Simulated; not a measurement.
# C₂H₅InO: single points with varied inputs, part 2 of 2

Gaussian basis; the settings change from run to run. Earlier steps stand in the parts before.

### Step 7. BLYP/ANO-RCC-VTZP

This run has charge +1, multiplicity 2, restricted open-shell orbitals, a grid of angular degree 23.

Input file in.yaml:

```yaml
crystal:
  periodic: [false, false, false]
  atoms:
    - {symbol: C, position_ang: [0.030453, 1.324515, -0.761385]}
    - {symbol: C, position_ang: [0.987242, 0.553641, -0.242709]}
    - {symbol: O, position_ang: [0.905024, -0.740894, 0.059842]}
    - {symbol: In, position_ang: [-0.742794, -1.615884, 0.822812]}
    - {symbol: H, position_ang: [-0.955491, 0.937701, -1.001918]}
    - {symbol: H, position_ang: [0.226457, 2.367068, -0.971049]}
    - {symbol: H, position_ang: [1.974282, 0.978128, -0.046496]}
    - {symbol: H, position_ang: [-0.580238, -3.300842, 0.650432]}
    - {symbol: H, position_ang: [-1.844935, -0.503433, 1.490461]}
basis:
  gaussian: {orbitals: ANO-RCC-VTZP, final_grid: {core_spheres: 8, valence_spheres: 7, degree: 23}}
total_charge: 1
magnetization: {spin_polarized: false, initial_magnetization: 1}
hamiltonian: {xc: {name: BLYP}}
```

Run with:

```sh
dft run in.yaml --threads 2 --pin off --events-out ev --progress --plain --max-ram 22528MiB --backend cpu
```

The program printed, cut to the lines that bear on the results:

```text
Functional definition: BLYP
  name "BLYP"
  cite "Becke, Phys. Rev. A 38, 3098 (1988) doi:10.1103/PhysRevA.38.3098"
  cite "Lee, Yang & Parr, Phys. Rev. B 37, 785 (1988) doi:10.1103/PhysRevB.37.785"
[...]
1543 factors; their error is unknown
[...]
mean field -164229.54130608 eV, -6035.3243242171 hartree, gradient 1.1e-5 eV, S^2 0.750000; 4 other end points of the search recorded, 0 dependent functions left out
reference -164229.54178780 eV, -6035.3243419200 hartree; 37, 36 occupied and 191, 192 virtual orbitals, 1543 factors
Total energy: -164229.54178780 eV, -6035.3243419200 hartree
Relativity: scalar
```

It took 17 s on 2 threads of AMD EPYC 7R13, shared host; peak memory 0.67 GiB.

### Step 8. CAM-B3LYP/def2-TZVP

This run has atoms shaken by 0.08 Å, D3(BJ) dispersion, the search for lower states set to light.

Input file in.yaml:

```yaml
crystal:
  periodic: [false, false, false]
  atoms:
    - {symbol: C, position_ang: [0.051423, 1.347969, -0.751375]}
    - {symbol: C, position_ang: [0.925741, 0.623609, -0.164284]}
    - {symbol: O, position_ang: [0.885391, -0.717231, 0.199541]}
    - {symbol: In, position_ang: [-0.648671, -1.702602, 0.792272]}
    - {symbol: H, position_ang: [-0.969151, 0.980632, -1.100033]}
    - {symbol: H, position_ang: [0.218025, 2.311444, -1.041647]}
    - {symbol: H, position_ang: [1.973668, 1.040242, -0.155128]}
    - {symbol: H, position_ang: [-0.605931, -3.334033, 0.606950]}
    - {symbol: H, position_ang: [-1.873416, -0.533381, 1.415538]}
basis:
  gaussian: {orbitals: def2-TZVP}
hamiltonian: {xc: {name: CAM-B3LYP}, dispersion: d3bj}
scf: {lower_state_search: light}
output: {forces: true}
```

The command is unchanged.

The program printed, cut to the lines that bear on the results:

```text
Functional definition: CAM-B3LYP
  name "CAM-B3LYP"
  cite "Yanai, Tew & Handy, Chem. Phys. Lett. 393, 51 (2004) doi:10.1016/j.cplett.2004.06.011"
  cite "Iikura, Tsuneda, Yanai & Hirao, J. Chem. Phys. 115, 3540 (2001) doi:10.1063/1.1383587"
  cite "Becke, Phys. Rev. A 38, 3098 (1988) doi:10.1103/PhysRevA.38.3098"
  cite "Lee, Yang & Parr, Phys. Rev. B 37, 785 (1988) doi:10.1103/PhysRevB.37.785"
  cite "Vosko, Wilk & Nusair, Can. J. Phys. 58, 1200 (1980) doi:10.1139/p80-159"
[...]
  # Exact exchange under (alpha + beta erf(omega r))/r, Becke's under what is left of 1/r.
[...]
1196 factors; their error is unknown
331 factors; integrals over basis functions are off by at most 1.6e-5 eV
[...]
mean field -9374.09324734 eV, -344.4915728513 hartree, gradient 3.0e-5 eV, S^2 0.000000; 0 other end points of the search recorded, 0 dependent functions left out
[...]
Total energy: -9374.23184238 eV, -344.4966661249 hartree
Atom 0 at     0.051423     1.347969    -0.751375 Å, force    -4.676806    -1.328506    -1.399508 eV/Å
Atom 1 at     0.925741     0.623609    -0.164284 Å, force     3.853281    -2.648263     0.819591 eV/Å
Atom 2 at     0.885391    -0.717231     0.199541 Å, force     1.326675     2.679396    -1.071719 eV/Å
Atom 3 at    -0.648671    -1.702602     0.792272 Å, force    -2.326735     0.725942     0.975322 eV/Å
Atom 4 at    -0.969151     0.980632    -1.100033 Å, force     1.310801     0.265958     0.857358 eV/Å
Atom 5 at     0.218025     2.311444    -1.041647 Å, force     0.807214     2.373561    -0.565534 eV/Å
Atom 6 at     1.973668     1.040242    -0.155128 Å, force    -1.031281    -0.532838     0.717062 eV/Å
Atom 7 at    -0.605931    -3.334033     0.606950 Å, force     0.114654    -0.783199    -0.046873 eV/Å
Atom 8 at    -1.873416    -0.533381     1.415538 Å, force     0.622196    -0.752050    -0.285700 eV/Å
Dipole moment:    -0.184594    -0.199224     0.055217 e Å
```

It took 3.8 s on 2 threads of AMD EPYC 7R13, shared host; peak memory 0.46 GiB.

Largest force 5.059 eV/Å, dipole 1.33 D.

### Step 9. LC-wPBE/x2c-TZVPPall

This run has charge +1, multiplicity 2, high accuracy, the search for lower states set to full.

Input file in.yaml:

```yaml
crystal:
  periodic: [false, false, false]
  atoms:
    - {symbol: C, position_ang: [0.030453, 1.324515, -0.761385]}
    - {symbol: C, position_ang: [0.987242, 0.553641, -0.242709]}
    - {symbol: O, position_ang: [0.905024, -0.740894, 0.059842]}
    - {symbol: In, position_ang: [-0.742794, -1.615884, 0.822812]}
    - {symbol: H, position_ang: [-0.955491, 0.937701, -1.001918]}
    - {symbol: H, position_ang: [0.226457, 2.367068, -0.971049]}
    - {symbol: H, position_ang: [1.974282, 0.978128, -0.046496]}
    - {symbol: H, position_ang: [-0.580238, -3.300842, 0.650432]}
    - {symbol: H, position_ang: [-1.844935, -0.503433, 1.490461]}
basis:
  gaussian: {orbitals: x2c-TZVPPall}
total_charge: 1
magnetization: {spin_polarized: true, initial_magnetization: 1}
hamiltonian: {xc: {name: LC-wPBE}}
accuracy: high
scf: {lower_state_search: full}
```

Same command.

The program printed, cut to the lines that bear on the results:

```text
Functional definition: LC-wPBE
  name "LC-wPBE"
  cite "Vydrov & Scuseria, J. Chem. Phys. 125, 234109 (2006) doi:10.1063/1.2409292"
  cite "Heyd & Scuseria, J. Chem. Phys. 120, 7274 (2004) doi:10.1063/1.1668634"
  cite "Ernzerhof & Perdew, J. Chem. Phys. 109, 3313 (1998) doi:10.1063/1.476928"
  cite "Perdew, Burke & Ernzerhof, Phys. Rev. Lett. 77, 3865 (1996) doi:10.1103/PhysRevLett.77.3865"
  parent pbe
[...]
4021 factors; integrals over basis functions are off by at most 4.8e-8 eV
766 factors; integrals over basis functions are off by at most 1.9e-9 eV
[...]
mean field -164213.83005133 eV, -6034.7469462545 hartree, gradient 3.8e-8 eV, S^2 0.767135; 5 other end points of the search recorded, 0 dependent functions left out
reference -164213.83005133 eV, -6034.7469462545 hartree; 37, 36 occupied and 186, 187 virtual orbitals, 4021 factors
Total energy: -164213.83005133 eV, -6034.7469462545 hartree
Relativity: scalar
```

It took 60 s on 2 threads of AMD EPYC 7R13, shared host; peak memory 1.9 GiB.

⟨S²⟩ 0.767.

### Step 10. MP2/def2-mTZVPP

Options: coordinates scaled by 1.05, a point charge of 1.00 e beside it, relativity set to none, correlated electrons set to outside_noble_gas, high accuracy, the search for lower states set to off.

Input file in.yaml:

```yaml
crystal:
  periodic: [false, false, false]
  atoms:
    - {symbol: C, position_ang: [0.031975, 1.390740, -0.799454]}
    - {symbol: C, position_ang: [1.036604, 0.581323, -0.254844]}
    - {symbol: O, position_ang: [0.950276, -0.777939, 0.062834]}
    - {symbol: In, position_ang: [-0.779934, -1.696678, 0.863952]}
    - {symbol: H, position_ang: [-1.003266, 0.984586, -1.052014]}
    - {symbol: H, position_ang: [0.237780, 2.485422, -1.019601]}
    - {symbol: H, position_ang: [2.072996, 1.027034, -0.048821]}
    - {symbol: H, position_ang: [-0.609249, -3.465885, 0.682954]}
    - {symbol: H, position_ang: [-1.937182, -0.528604, 1.564984]}
basis:
  gaussian: {orbitals: def2-mTZVPP, point_charges: [{charge: 1.00, position_ang: [5.678, -0.051, -0.885]}]}
hamiltonian: {xc: {name: HF}, pseudopotentials: {relativity: none}}
correlation: {method: mp2, electrons: outside_noble_gas}
accuracy: high
scf: {lower_state_search: off}
output: {forces: true}
```

The command is unchanged.

The program printed, cut to the lines that bear on the results:

```text
Functional definition: HF
  name "HF"
  cite "Fock, Z. Phys. 61, 126 (1930) doi:10.1007/BF01340294"
  parent pbe
[...]
2730 factors; integrals over basis functions are off by at most 4.3e-9 eV
[...]
mean field -9325.77360137 eV, -342.7158586140 hartree, gradient 8.2e-9 eV, S^2 0.000000; 0 other end points of the search recorded, 0 dependent functions left out; unrestricted orbitals would lower it
12 core orbitals not correlated, not the lowest: weight in the atoms' cores, before any rotation towards them, 0.956 or more for the frozen orbitals, at most 0.032 for the correlated occupied ones
reference -9325.77360137 eV, -342.7158586140 hartree; 11, 11 occupied and 100, 100 virtual orbitals, 2730 factors
second order -15.32976091 eV of doubles, -0.00000000 eV of singles
[...]
Total energy: -9341.10336228 eV, -343.2792169367 hartree
Atom 0 at     0.031975     1.390740    -0.799454 Å, force     0.839163    -0.740843     0.363601 eV/Å
Atom 1 at     1.036604     0.581323    -0.254844 Å, force    -0.859542     0.621240    -0.435865 eV/Å
Atom 2 at     0.950276    -0.777939     0.062834 Å, force    -0.183701     1.548297    -0.288035 eV/Å
Atom 3 at    -0.779934    -1.696678     0.863952 Å, force    -0.007785     0.088695     0.011735 eV/Å
Atom 4 at    -1.003266     0.984586    -1.052014 Å, force     1.715261     0.620678     0.456694 eV/Å
Atom 5 at     0.237780     2.485422    -1.019601 Å, force    -0.276726    -1.758777     0.394848 eV/Å
Atom 6 at     2.072996     1.027034    -0.048821 Å, force    -1.610882    -0.641864    -0.245442 eV/Å
Atom 7 at    -0.609249    -3.465885     0.682954 Å, force    -0.057181     0.863304     0.093621 eV/Å
Atom 8 at    -1.937182    -0.528604     1.564984 Å, force     0.557315    -0.573274    -0.350486 eV/Å
Dipole moment:    -0.678279    -0.245873     0.287952 e Å
Checks for a lower state left out: starts, cluster_reference, orbital_swaps, neighbouring_geometries, increment
```

Run time: 9.5 s. Hardware: 2 threads of AMD EPYC 7R13, shared host; peak memory 0.63 GiB.

Largest force 1.880 eV/Å, dipole 3.73 D.

### Step 11. The runs in one table

| level | charge | multiplicity | geometry | functions | energy (eV) | time |
| --- | --- | --- | --- | --- | --- | --- |
| LC-wPBE/def2-mTZVP | 0 | 1 | relaxed | 113 | -9374.765 | 4.8 s |
| BHLYP/def2-TZVP | 0 | 3 | relaxed, point charge | 173 | -9369.302 | 26 s |
| wB97/def2-mTZVPP | 0 | 1 | shaken | 123 | -9374.324 | 4.1 s |
| r2SCAN0/def2-TZVPP | 0 | 1 | scaled | 213 | -9366.263 | 18 s |
| HF/ANO-RCC-VTZP | 1 | 2 | shaken | 228 | -164126.502 | 12 s |
| BLYP/ANO-RCC-VTZP | 1 | 2 | relaxed | 228 | -164229.542 | 17 s |
| CAM-B3LYP/def2-TZVP | 0 | 1 | shaken | 173 | -9374.232 | 3.8 s |
| LC-wPBE/x2c-TZVPPall | 1 | 2 | relaxed | 223 | -164213.830 | 60 s |
| MP2/def2-mTZVPP | 0 | 1 | scaled, point charge | 123 | -9341.103 | 9.5 s |

### Step 12. Outcome

This closing draws on all 2 parts.

```
quantity                       value
    runs                           9
quickest  CAM-B3LYP/def2-TZVP, 3.8 s
 slowest  LC-wPBE/x2c-TZVPPall, 60 s
```

What this shows: The runs differ in state or geometry as well as level, so their energies can't be set against each other. LC-wPBE/x2c-TZVPPall took 16 times as long as CAM-B3LYP/def2-TZVP. The jobs differ in tasks and options as well as level. At the PBE0-D4/def2-TZVP geometry and in the same state, runs without warnings or point charges leave forces up to 0.54 eV/Å (LC-wPBE/def2-mTZVP), against 23.6 eV/Å where the atoms were moved.
